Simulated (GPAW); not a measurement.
# NdAu (Pm-3m) in GPAW: convergence with k mesh

Aim: find how far k mesh must go before the results for NdAu settle, at LDA. This setting moves, with any that are tied to it; all else stays.

Program: GPAW 26.7.0. These are calculated values, not measurements. Logs are shortened: lines on timing, memory, paths and dates and some standing lists are left out, and cuts for length are marked. The log counts tension as positive stress, the text compression.

### Step 1. The structure

It takes space group Pm-3m (No. 221, cubic). Conventional cell: a = 3.659 Å, b = 3.659 Å, c = 3.659 Å, α = 90.00°, β = 90.00°, γ = 90.00°. Au (site symmetry m-3m) is surrounded by 8 Nd at 3.17 Å. Nd (site symmetry m-3m) is surrounded by 8 Au at 3.17 Å.

### Step 2. With k mesh 2 × 2 × 2

The input, run.py:

```python
from ase.dft.bandgap import bandgap
from ase.io import read, write
from ase.units import GPa
from gpaw import GPAW, PW

atoms = read('POSCAR')
atoms.set_initial_magnetic_moments([0.0, 3.0])

calc = GPAW(mode=PW(800),
            xc='LDA',
            kpts={'size': (2, 2, 2), 'gamma': True},
            occupations={'name': 'fermi-dirac', 'width': 0.05},
            nbands=28,
            convergence={'density': 1e-05, 'energy': 1e-05},
            maxiter=100,
            txt='gpaw.txt')
atoms.calc = calc
energy = atoms.get_potential_energy()
forces = atoms.get_forces()
stress = atoms.get_stress()
calc.write('gs.gpw')
write('result.traj', atoms)
print(f'Energy: {energy:.6f} eV')
print('Forces (eV/A):')
print(forces.round(4))
print('Stress (GPa):', (stress / GPa).round(3))
print('Moments:', calc.get_magnetic_moments().round(3))
print('Fermi level:', round(calc.get_fermi_level(), 4), 'eV')
print(f'Gap: {bandgap(calc)[0]:.4f} eV, direct: {bandgap(calc, direct=True)[0]:.4f} eV')
```

The input, POSCAR:

```
NdAu
1.0
    3.6590000000      0.0000000000      0.0000000000
    0.0000000000      3.6590000000      0.0000000000
    0.0000000000      0.0000000000      3.6590000000
Au Nd
1 1
Direct
    0.0000000000      0.0000000000      0.0000000000
    0.5000000000      0.5000000000      0.5000000000
```

Potentials or basis: the program's PAW data sets (release 1.2.1) made for this functional, pw.

Run with:

```console
> OMP_NUM_THREADS=1 python run.py
```

Run time: 15 s. Hardware: 1 thread of Arm Neoverse V2, shared host; peak memory 0.19 GiB.

Results:

| Property | Result |
| --- | --- |
| Free energy | -12.5648 eV |
| Pressure | -5.4 GPa |
| Band gap on the k mesh | none (metal or under the smearing width) |
| Net moment | 3.50 μB per cell |
| Site moments | Au -0.04; Nd +3.26 μB |

### Step 3. With k mesh 3 × 3 × 3

Changes to run.py since step 2:

```diff
@@ -10,3 +10,3 @@
             xc='LDA',
-            kpts={'size': (2, 2, 2), 'gamma': True},
+            kpts={'size': (3, 3, 3), 'gamma': True},
             occupations={'name': 'fermi-dirac', 'width': 0.05},
```

POSCAR is that of step 2.

Potentials or basis: the program's PAW data sets (release 1.2.1) made for this functional, pw.

Run with:

```console
> OMP_NUM_THREADS=1 python run.py
```

Run time: 18 s. Hardware: 1 thread of Arm Neoverse V2, shared host; peak memory 0.19 GiB.

Results:

- Free energy: -11.6690 eV
- Pressure: -3.5 GPa
- Band gap on the k mesh: none (metal or under the smearing width)
- Net moment: 3.80 μB per cell
- Site moments: Au +0.05; Nd +3.29 μB

### Step 4. With k mesh 4 × 4 × 4

Changes to run.py since step 3:

```diff
@@ -10,3 +10,3 @@
             xc='LDA',
-            kpts={'size': (3, 3, 3), 'gamma': True},
+            kpts={'size': (4, 4, 4), 'gamma': True},
             occupations={'name': 'fermi-dirac', 'width': 0.05},
```

POSCAR is that of step 3.

Run with:

```console
> OMP_NUM_THREADS=1 python run.py
```

Wall time 29 s (1 thread of Arm Neoverse V2, shared host); peak memory 0.21 GiB.

It converged, with:

* Free energy: -12.0127 eV
* Pressure: -3.8 GPa
* Band gap on the k mesh: none (metal or under the smearing width)
* Net moment: 3.69 μB per cell
* Site moments: Au +0.02; Nd +3.30 μB

### Step 5. With k mesh 5 × 5 × 5

Changes to run.py since step 4:

```diff
@@ -10,3 +10,3 @@
             xc='LDA',
-            kpts={'size': (4, 4, 4), 'gamma': True},
+            kpts={'size': (5, 5, 5), 'gamma': True},
             occupations={'name': 'fermi-dirac', 'width': 0.05},
```

POSCAR is that of step 4.

Run with:

```console
> OMP_NUM_THREADS=1 python run.py
```

Wall time 29 s (1 thread of Arm Neoverse V2, shared host); peak memory 0.21 GiB.

It converged, with:

| Property | Result |
| --- | --- |
| Free energy | -11.9542 eV |
| Pressure | -3.5 GPa |
| Band gap on the k mesh | none (metal or under the smearing width) |
| Net moment | 3.61 μB per cell |
| Site moments | Au +0.00; Nd +3.27 μB |

### Step 6. With k mesh 6 × 6 × 6

Changes to run.py since step 5:

```diff
@@ -10,3 +10,3 @@
             xc='LDA',
-            kpts={'size': (5, 5, 5), 'gamma': True},
+            kpts={'size': (6, 6, 6), 'gamma': True},
             occupations={'name': 'fermi-dirac', 'width': 0.05},
```

POSCAR is that of step 5.

Potentials or basis: the program's PAW data sets (release 1.2.1) made for this functional, pw.

Run with:

```console
> OMP_NUM_THREADS=1 python run.py
```

It took 55 s on 1 thread of Arm Neoverse V2, shared host; peak memory 0.23 GiB.

Results (log left out):

- Free energy: -11.9144 eV
- Pressure: -3.7 GPa
- Band gap on the k mesh: none (metal or under the smearing width)
- Net moment: 3.69 μB per cell
- Site moments: Au +0.02; Nd +3.29 μB

### Step 7. With k mesh 7 × 7 × 7

Changes to run.py since step 6:

```diff
@@ -10,3 +10,3 @@
             xc='LDA',
-            kpts={'size': (6, 6, 6), 'gamma': True},
+            kpts={'size': (7, 7, 7), 'gamma': True},
             occupations={'name': 'fermi-dirac', 'width': 0.05},
```

POSCAR is that of step 6.

Run with:

```console
> OMP_NUM_THREADS=1 python run.py
```

Run time: 51 s. Hardware: 1 thread of Arm Neoverse V2, shared host; peak memory 0.23 GiB.

It converged, with:

- Free energy: -11.9523 eV
- Pressure: -3.8 GPa
- Band gap on the k mesh: none (metal or under the smearing width)
- Net moment: 3.71 μB per cell
- Site moments: Au +0.02; Nd +3.30 μB

### Step 8. With k mesh 8 × 8 × 8

Changes to run.py since step 7:

```diff
@@ -10,3 +10,3 @@
             xc='LDA',
-            kpts={'size': (7, 7, 7), 'gamma': True},
+            kpts={'size': (8, 8, 8), 'gamma': True},
             occupations={'name': 'fermi-dirac', 'width': 0.05},
```

POSCAR is that of step 7.

Run with:

```console
> OMP_NUM_THREADS=1 python run.py
```

Run time: 88 s. Hardware: 1 thread of Arm Neoverse V2, shared host; peak memory 0.28 GiB.

The run converged. Its results:

```
Free energy            : -11.9451 eV
Pressure               : -3.8 GPa
Band gap on the k mesh : none (metal or under the smearing width)
Net moment             : 3.66 μB per cell
Site moments           : Au +0.01; Nd +3.28 μB
```

### Step 9. With k mesh 10 × 10 × 10

Changes to run.py since step 8:

```diff
@@ -10,3 +10,3 @@
             xc='LDA',
-            kpts={'size': (8, 8, 8), 'gamma': True},
+            kpts={'size': (10, 10, 10), 'gamma': True},
             occupations={'name': 'fermi-dirac', 'width': 0.05},
```

POSCAR is that of step 8.

Potentials or basis: the program's PAW data sets (release 1.2.1) made for this functional, pw.

Run with:

```console
> OMP_NUM_THREADS=1 python run.py
```

gpaw.txt:

```text
__  _  _
 | _ |_)|_||  |
 |__||  | ||/\| - 26.7.0

Input parameters:
  mode=PW(ecut=800.0),
  convergence={'density': 1e-05, 'energy': 1e-05},
  kpts=MonkhorstPack(size=(10, 10, 10), gamma=True),
  maxiter=100,
  nbands=28,
  occupations=Occupations(name='fermi-dirac', width=0.05),
  xc=XC(name='LDA')

Diagonalizing LCAO Hamiltonian
Converting LCAO to pw mode
   .--------.
  /|        |
 * |        |
 | |   Nd   |
 | .--------.
 |/        /
 Au-------*

Atoms  # Å, Bohr magnetons
|   | symbol |        x |        y |        z |    initial magnetic moments |
|---|--------|----------|----------|----------|-----------------------------|
| 0 |     Au | 0.000000 | 0.000000 | 0.000000 | ( 0.0000,  0.0000,  0.0000) |
| 1 |     Nd | 1.829500 | 1.829500 | 1.829500 | ( 0.0000,  0.0000,  3.0000) |

Unit cell  # Å
| periodic |        x |        y |        z |  lengths |    angles |
|----------|----------|----------|----------|----------|-----------|
|      yes | 3.659000 | 0.000000 | 0.000000 | 3.659000 | 90.000000 |
|      yes | 0.000000 | 3.659000 | 0.000000 | 3.659000 | 90.000000 |
|      yes | 0.000000 | 0.000000 | 3.659000 | 3.659000 | 90.000000 |

Number of symmetries: 48
Symmetry operations  # r_c * U_cc + t_c -> r_c
|    | kind |            matrix            |
|----|------|------------------------------|
|  0 |  E   |  1, 0, 0,  0, 1, 0,  0, 0, 1 |
|  1 |  σ   |  1, 0, 0,  0, 1, 0,  0, 0,-1 |
|  2 |  σ   |  1, 0, 0,  0, 0, 1,  0, 1, 0 |
|  3 |  C4  |  1, 0, 0,  0, 0, 1,  0,-1, 0 |
|  4 |  C4  |  1, 0, 0,  0, 0,-1,  0, 1, 0 |
|  5 |  σ   |  1, 0, 0,  0, 0,-1,  0,-1, 0 |
|  6 |  σ   |  1, 0, 0,  0,-1, 0,  0, 0, 1 |
|  7 |  C2  |  1, 0, 0,  0,-1, 0,  0, 0,-1 |
|  8 |  σ   |  0, 1, 0,  1, 0, 0,  0, 0, 1 |
|  9 |  C2  |  0, 1, 0,  1, 0, 0,  0, 0,-1 |
| 10 |  C3  |  0, 1, 0,  0, 0, 1,  1, 0, 0 |
| 11 |  S6  |  0, 1, 0,  0, 0, 1, -1, 0, 0 |
| 12 |  S6  |  0, 1, 0,  0, 0,-1,  1, 0, 0 |
| 13 |  C3  |  0, 1, 0,  0, 0,-1, -1, 0, 0 |
| 14 |  C4  |  0, 1, 0, -1, 0, 0,  0, 0, 1 |
| 15 |  S4  |  0, 1, 0, -1, 0, 0,  0, 0,-1 |
| 16 |  C3  |  0, 0, 1,  1, 0, 0,  0, 1, 0 |
| 17 |  S6  |  0, 0, 1,  1, 0, 0,  0,-1, 0 |
| 18 |  σ   |  0, 0, 1,  0, 1, 0,  1, 0, 0 |
| 19 |  C4  |  0, 0, 1,  0, 1, 0, -1, 0, 0 |
| 20 |  C2  |  0, 0, 1,  0,-1, 0,  1, 0, 0 |
| 21 |  S4  |  0, 0, 1,  0,-1, 0, -1, 0, 0 |
| 22 |  S6  |  0, 0, 1, -1, 0, 0,  0, 1, 0 |
| 23 |  C3  |  0, 0, 1, -1, 0, 0,  0,-1, 0 |
| 24 |  S6  |  0, 0,-1,  1, 0, 0,  0, 1, 0 |
| 25 |  C3  |  0, 0,-1,  1, 0, 0,  0,-1, 0 |
| 26 |  C4  |  0, 0,-1,  0, 1, 0,  1, 0, 0 |
| 27 |  σ   |  0, 0,-1,  0, 1, 0, -1, 0, 0 |
| 28 |  S4  |  0, 0,-1,  0,-1, 0,  1, 0, 0 |
| 29 |  C2  |  0, 0,-1,  0,-1, 0, -1, 0, 0 |
| 30 |  C3  |  0, 0,-1, -1, 0, 0,  0, 1, 0 |
| 31 |  S6  |  0, 0,-1, -1, 0, 0,  0,-1, 0 |
| 32 |  C4  |  0,-1, 0,  1, 0, 0,  0, 0, 1 |
| 33 |  S4  |  0,-1, 0,  1, 0, 0,  0, 0,-1 |
| 34 |  S6  |  0,-1, 0,  0, 0, 1,  1, 0, 0 |
| 35 |  C3  |  0,-1, 0,  0, 0, 1, -1, 0, 0 |
| 36 |  C3  |  0,-1, 0,  0, 0,-1,  1, 0, 0 |
| 37 |  S6  |  0,-1, 0,  0, 0,-1, -1, 0, 0 |
| 38 |  σ   |  0,-1, 0, -1, 0, 0,  0, 0, 1 |
| 39 |  C2  |  0,-1, 0, -1, 0, 0,  0, 0,-1 |
| 40 |  σ   | -1, 0, 0,  0, 1, 0,  0, 0, 1 |
| 41 |  C2  | -1, 0, 0,  0, 1, 0,  0, 0,-1 |
| 42 |  C2  | -1, 0, 0,  0, 0, 1,  0, 1, 0 |
| 43 |  S4  | -1, 0, 0,  0, 0, 1,  0,-1, 0 |
| 44 |  S4  | -1, 0, 0,  0, 0,-1,  0, 1, 0 |
| 45 |  C2  | -1, 0, 0,  0, 0,-1,  0,-1, 0 |
| 46 |  C2  | -1, 0, 0,  0,-1, 0,  0, 0, 1 |
| 47 |  i   | -1, 0, 0,  0,-1, 0,  0, 0,-1 |

BZ-sampling:
  Number of BZ points: 1000
  Number of IBZ points: 56

  Monkhorst-Pack size: [10, 10, 10]
  Monkhorst-Pack shift: [0.05, 0.05, 0.05]

K-points  # in reciprocal-cell coordinates
|     |                                coordinates |     weight |
|-----|--------------------------------------------|------------|
|   0 | (  0.00000000,   0.00000000,   0.00000000) | 0.00100000 |
|   1 | (  0.10000000,   0.00000000,   0.00000000) | 0.00600000 |
|   2 | (  0.10000000,   0.10000000,   0.00000000) | 0.01200000 |
|   3 | (  0.10000000,   0.10000000,   0.10000000) | 0.00800000 |
|   4 | (  0.20000000,   0.00000000,   0.00000000) | 0.00600000 |
|   5 | (  0.20000000,   0.10000000,   0.00000000) | 0.02400000 |
|   6 | (  0.20000000,   0.10000000,   0.10000000) | 0.02400000 |
|   7 | (  0.20000000,   0.20000000,   0.00000000) | 0.01200000 |
|   8 | (  0.20000000,   0.20000000,   0.10000000) | 0.02400000 |
|   9 | (  0.20000000,   0.20000000,   0.20000000) | 0.00800000 |
| ... |                                            |            |
|  55 | (  0.50000000,   0.50000000,   0.50000000) | 0.00100000 |

Plane wave coefficients: 2539
Cutoff: 800.0 eV

Spin-components: 2 (collinear spins)
Bands:           28
Projectors:      14
Spin-degeneracy: 1
Datatype:        complex128

Parallelization:
  kpt:    1
  domain: 1
  band:   1

Density:
  Valence electrons: 25.0
  Components: 2
  Grid points: [24 24 24]
  Charge: 0.0  # |e|

Potential:
  Grid points: [24 24 24]

species:
  Au:
    name:    Gold
    Z:       79.0
    valence: 11
    core:    68
    charge:  0.0  # [|e|]
    compensation charges:
      type: gauss
      rc: 0.42  # [Å]
      lmax: 2
    cutoffs:
      filter: 2.33  # [Å]
      core: 2.81  # [Å]
    projectors
    | kind |    occ | energy [eV] | rcut [Å] |
    |------|--------|-------------|----------|
    |   6s |  1.000 |      -6.048 |    1.323 |
    |   6p |  0.000 |      -0.888 |    1.323 |
    |   5d | 10.000 |      -7.129 |    1.323 |
    |    s |        |      21.163 |    1.323 |
    |    p |        |      26.323 |    1.323 |
    |    d |        |      20.082 |    1.323 |

    Using partial waves for Au as LCAO basis

  Nd:
    name:    Neodymium
    Z:       60.0
    valence: 14
    core:    46
    charge:  0.0  # [|e|]
    compensation charges:
      type: gauss
      rc: 0.35  # [Å]
      lmax: 2
    cutoffs:
      filter: 1.17  # [Å]
      core: 2.06  # [Å]
    projectors
    | kind |    occ | energy [eV] | rcut [Å] |
    |------|--------|-------------|----------|
    |   5s |  2.000 |     -40.577 |    1.164 |
    |   6s |  2.000 |      -3.635 |    1.164 |
    |   5p |  6.000 |     -22.165 |    1.164 |
    |   6p |  0.000 |      -1.278 |    1.164 |
    |   5d |  0.000 |      -2.056 |    1.164 |
    |   4f |  4.000 |      -1.935 |    1.164 |
    |    d |        |      25.155 |    1.164 |
    |    f |        |      25.276 |    1.164 |

    Using partial waves for Nd as LCAO basis

Reference energy: -778007.076010  # eV

eigensolver:
  PPCG
  Converge bands: occupied
  niter=2

density mixing:
  MSR1-Mixer
  Pratt-step length: 0.05
  Maximum mixing coefficient: 0.75
  Old densities: 10
  SVD Regularization: 0.005
  Good broyden scale: 1.0
  Trust region scale: 1.0
  Backstep threshold: 4.0
  History deletion threshold: 6.0
  Fourier metric: weight=20.0, sigma=0.015

occupation numbers:
  Fermi-Dirac:
    width: 0.0500  # eV

poisson solver:
  ecut: 6400.0  # eV

xc functional:
  name: None

convergence criteria:
- Maximum integral of absolute [dens]ity change: 1e-05 electrons / valence electron
- Maximum [total energy] change in last 3 cyles: 1e-05 eV / valence electron
- Maximum integral of absolute [eigenst]ate change: 4e-08 eV^2 / valence electron
maximum number of iterations: 100

SCF iterations
|iter     | |      energy | eigst |  dens |  magmom |
|---------|-|-------------|-------|-------|---------|
|iter:   1| |  -21.065577 | +0.07 |       |  +3.0050|
|iter:   2| |  -13.975348 | -1.38 | -0.42 |  +2.8780|
|iter:   3| |  -12.903699 | -0.99 | -0.66 |  +2.8409|
|iter:   4| |  -12.258013 | -1.50 | -0.79 |  +3.0012|
|iter:   5| |  -11.879379 | -1.83 | -1.04 |  +3.1219|
|iter:   6| |  -11.864898 | -2.91 | -1.27 |  +3.3786|
|iter:   7| |  -11.860107 | -3.51 | -1.71 |  +3.6107|
|iter:   8| |  -11.860631 | -5.18 | -2.42 |  +3.6526|
|iter:   9| |  -11.860465 | -5.61 | -2.76 |  +3.6664|
|iter:  10| |  -11.860619c| -6.59 | -3.12 |  +3.6678|
|iter:  11| |  -11.860608c| -7.48c| -3.66 |  +3.6692|
|iter:  12| |  -11.860613c| -7.86c| -4.07 |  +3.6701|
|iter:  13| |  -11.860613c| -8.62c| -4.70 |  +3.6703|
|iter:  14| |  -11.860613c| -8.75c| -4.94 |  +3.6705|
|iter:  15| |  -11.860613c| -9.71c| -5.81c|  +3.6705|

Converged in 15 steps
Energy contributions relative to reference atoms: (reference = -778007.076010)

Energy contributions:
  Kinetic:         -49.816624
  Coulomb:          41.522009
  Zero:              1.578550
  External:          0.000000
  Xc:               -5.065166
  Entropy:          -0.158763
  Spinorbit:         0.000000
  ----------------------------
  Free energy:     -11.939995
  Extrapolated:    -11.860613

dipole moment: (-12.860211, -12.860211, -12.860211)  # |e|*Ang

Total magnetic moment: (0.000000, 0.000000, 3.670475)

Local magnetic moments
|        x |        y |        z |
|----------|----------|----------|
| 0.000000 | 0.000000 | 0.015396 |  # Au   0
| 0.000000 | 0.000000 | 3.285475 |  # Nd   1

Fermi level: 9.960
Eigenvalues  # (at kpt = [0.000, 0.000, 0.000])
| band index |      eig [eV] | occ [0-1] |      eig [eV] | occ [0-1] |
|------------|---------------|-----------|---------------|-----------|
|          0 |       -27.419 |     1.000 |       -25.899 |     1.000 |
|        ... |               |           |               |           |
|          5 |         4.454 |     1.000 |         4.534 |     1.000 |
|          6 |         4.454 |     1.000 |         4.534 |     1.000 |
|          7 |         5.577 |     1.000 |         5.607 |     1.000 |
|          8 |         5.577 |     1.000 |         5.607 |     1.000 |
|          9 |         5.577 |     1.000 |         5.607 |     1.000 |
|         10 |         9.872 |     0.854 |        11.319 |     0.000 |
[... 8 lines left out ...]
|         19 |        15.214 |     0.000 |        15.901 |     0.000 |
|         20 |        15.214 |     0.000 |        15.901 |     0.000 |
|        ... |               |           |               |           |
|         27 |        23.509 |     0.000 |        23.930 |     0.000 |

No gap
No difference between direct/indirect transitions

Forces  # eV/Ang
|       x |       y |       z |
|---------|---------|---------|
| 0.00000 | 0.00000 | 0.00000 |  # Au   0
| 0.00000 | 0.00000 | 0.00000 |  # Nd   1

Stress tensor  # eV/Ang^3
|        x |        y |        z |
|----------|----------|----------|
| 0.023566 | 0.000000 | 0.000000 |
| 0.000000 | 0.023566 | 0.000000 |
| 0.000000 | 0.000000 | 0.023566 |

# Writing to gs.gpw (mode='')
```

Wall time 2.3 min (1 thread of Arm Neoverse V2, shared host); peak memory 0.34 GiB.

What came out:

```
Free energy            : -11.9400 eV
Pressure               : -3.8 GPa
Band gap on the k mesh : none (metal or under the smearing width)
Net moment             : 3.67 μB per cell
Site moments           : Au +0.02; Nd +3.29 μB
```

### Step 10. Result

```csv
k mesh,"energy less the tightest run, at zero smearing (meV/atom)",pressure (GPa),largest site moment (μB),SCF cycles,CPU time (s),peak memory (GiB)
2 × 2 × 2,-316.00,-5.40,3.26,15,15,0.19
3 × 3 × 3,138.37,-3.52,3.29,18,18,0.19
4 × 4 × 4,-37.81,-3.77,3.30,15,29,0.21
5 × 5 × 5,-6.45,-3.51,3.27,15,29,0.21
6 × 6 × 6,13.30,-3.67,3.29,15,55,0.23
7 × 7 × 7,-7.06,-3.77,3.30,14,51,0.23
8 × 8 × 8,-2.64,-3.76,3.28,14,88,0.28
10 × 10 × 10,0.00,-3.78,3.29,15,140,0.34
```

Against the tightest run, the pressure stays within 0.1 GPa from 7 × 7 × 7 on; the largest site moment stays within 0.02 μB from 3 × 3 × 3 on. Not settled before the last step: the energy (to 1 meV/atom). Meshes of other sizes hit other points, so gaps and Fermi surfaces needn't settle smoothly. The tightest run that finished is the yardstick and may itself not be fully converged.

Caveats: with these Cu and Au data sets, volumes or pressures lay over 1.5 % or 2 GPa off other programs in two to four cells of ten; one-centre terms of the f shell are cut off; the magnetic or orbital state may not be the lowest; without U or exact exchange the f levels are misplaced, which can shift volumes.
